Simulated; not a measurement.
# InP (F-43m): scan of the energy under strain, by script

The task is a scan of the energy under strain, for InP (F-43m).

The COD entry's cell or inner coordinates are ideal or old and differ from later refinements, so a difference from it is no clean test against experiment.

Program: an electronic-structure code, driven from Python. Level of theory: DFT LDA, plane waves, PAW. These are calculated values, not measurements.

### Step 1. Starting point

The structure is cubic, space group F-43m (No. 216). Conventional cell: a = 5.861 Å, b = 5.861 Å, c = 5.861 Å, α = 90.00°, β = 90.00°, γ = 90.00°. Around In (site symmetry -43m) lie 4 P at 2.54 Å. Around P (site symmetry -43m) lie 4 In at 2.54 Å.

The script holds or builds the structure itself.

### Step 2. Script

Contents of inp.py:

```python
import logging
import sys
import warnings

import dft
import numpy as np
from tabulate import tabulate

logging.basicConfig(stream=sys.stdout, format="[%(levelname)s] %(message)s")
logger = logging.getLogger("calc")
logger.setLevel(logging.INFO)

VECTORS = np.array([
    [0.0, 2.9305, 2.9305],
    [2.9305, 0.0, 2.9305],
    [2.9305, 2.9305, 0.0],
])
SITES = [
    ("In", (0.0, 0.0, 0.0)),
    ("P", (0.25, 0.25, 0.25)),
]


def crystal_on(cell):
    crystal = dft.Crystal(lattice=dft.Lattice.of(cell))
    for symbol, position in SITES:
        crystal = crystal.atom(symbol, position)
    return crystal


def main() -> None:
    warnings.simplefilter("ignore", dft.DeckWarning)

    values = np.linspace(-0.05, 0.05, 5)
    energies = []
    for d in values:
        strain = np.diag([d, d, (1 + d) ** -2 - 1])
        cell = VECTORS @ (np.eye(3) + strain)
        job = (
            crystal_on(cell).calculation()
            .functional("lda")
            .pseudopotentials("paw")
            .basis(470)
            .occupations("fermi_dirac", width=0.05)
            .kpoints(6, 6, 6)
        )
        r = job.run(threads=1, backend="cpu").report
        energies.append(r["free_energy_ev"] / len(SITES))
        logger.info(f"d = {d:+.4f}  F = {energies[-1]:.5f} eV/atom")
    energies = np.array(energies)

    print(tabulate(zip(values, 1000 * (energies - energies.min())), headers=["strain", "dE (meV/atom)"], floatfmt=".3f"))
    curvature = 2 * np.polyfit(values, energies, 3)[1]
    volume = abs(np.linalg.det(VECTORS)) / len(SITES)
    logger.info(f"d2E/dd2 over the volume: {curvature / volume * 160.21766:.1f} GPa")


if __name__ == "__main__":
    main()
```

### Step 3. What the engine is handed

The engine receives this input (first run):

```yaml
crystal:
  lattice:
    - [0.0, 2.783975, 3.247091412742382]
    - [2.783975, 0.0, 3.247091412742382]
    - [2.783975, 2.783975, 0.0]
  atoms:
    - { symbol: In, position: [0.0, 0.0, 0.0] }
    - { symbol: P, position: [0.25, 0.25, 0.25] }
basis:
  ecutwfc: 470.0
kpoints:
  mp_grid:
    grid: [6, 6, 6]
hamiltonian:
  xc: lda
  pseudopotentials:
    kind: paw
scf:
  occupations:
    method: fermi_dirac
    width: 0.05
```

### Step 4. The run

On the command line:

```console
> python inp.py
```

What it wrote:

```text
[INFO] d = -0.0500  F = -3091.70110 eV/atom
[INFO] d = -0.0250  F = -3091.75300 eV/atom
[INFO] d = +0.0000  F = -3091.76792 eV/atom
[INFO] d = +0.0250  F = -3091.75624 eV/atom
[INFO] d = +0.0500  F = -3091.72659 eV/atom
  strain    dE (meV/atom)
--------  ---------------
  -0.050           66.818
  -0.025           14.916
   0.000            0.000
   0.025           11.683
   0.050           41.335
[INFO] d2E/dd2 over the volume: 276.1 GPa
```

It took 6.9 s on 1 thread of Intel Xeon at 2.60GHz (Ice Lake), shared host; peak memory 0.41 GiB.

### Step 5. What changed from run to run

The engine's inputs for some of the other runs:

Run 2, against run 1:

```diff
@@ -3,3 +3,3 @@
-    - [0.0, 2.783975, 3.247091412742382]
-    - [2.783975, 0.0, 3.247091412742382]
-    - [2.783975, 2.783975, 0.0]
+    - [0.0, 2.8572374999999997, 3.0827087442472054]
+    - [2.8572374999999997, 0.0, 3.0827087442472054]
+    - [2.8572374999999997, 2.8572374999999997, 0.0]
```

Run 4, against run 1:

```diff
@@ -3,3 +3,3 @@
-    - [0.0, 2.783975, 3.247091412742382]
-    - [2.783975, 0.0, 3.247091412742382]
-    - [2.783975, 2.783975, 0.0]
+    - [0.0, 3.0037624999999997, 2.789292088042832]
+    - [3.0037624999999997, 0.0, 2.789292088042832]
+    - [3.0037624999999997, 3.0037624999999997, 0.0]
```

Run 5, against run 1:

```diff
@@ -3,3 +3,3 @@
-    - [0.0, 2.783975, 3.247091412742382]
-    - [2.783975, 0.0, 3.247091412742382]
-    - [2.783975, 2.783975, 0.0]
+    - [0.0, 3.077025, 2.6580498866213147]
+    - [3.077025, 0.0, 2.6580498866213147]
+    - [3.077025, 3.077025, 0.0]
```

### Step 6. The engine's runs

From the records of these 5 runs:

```
run  strain  energy from run 3 (meV/atom)  SCF cycles  CPU time (s)
  1  -0.050                         66.82           6           1.4
  2  -0.025                         14.92           6           1.2
  3   0.000                          0.00           6          0.69
  4   0.025                         11.68           6           1.1
  5   0.050                         41.33           7           1.3
```

Energies are free energies F = E - TS of the smeared occupations. 

### Step 7. Outcome

| quantity | value |
| --- | --- |
| curvature under the strain | 276.1 GPa |
| runs compared | 5 |
| range of energy | 66.82 meV/atom |
| lowest point, strain | 0.000 |

In words: Against the unstrained cell the energy per atom changes by +66.82 meV at one end of the scan and +41.33 meV at the other, and its second derivative over the volume is 276.1 GPa. Reading the output:
- The curvature belongs to this strain pattern and to the cell's stress; it equals a single elastic constant only for simple patterns.
- Of the deposited cell: the entry's cell lengths or inner coordinates differ somewhat from later room-temperature determinations.
- The ions keep their fractional positions (clamped ions).
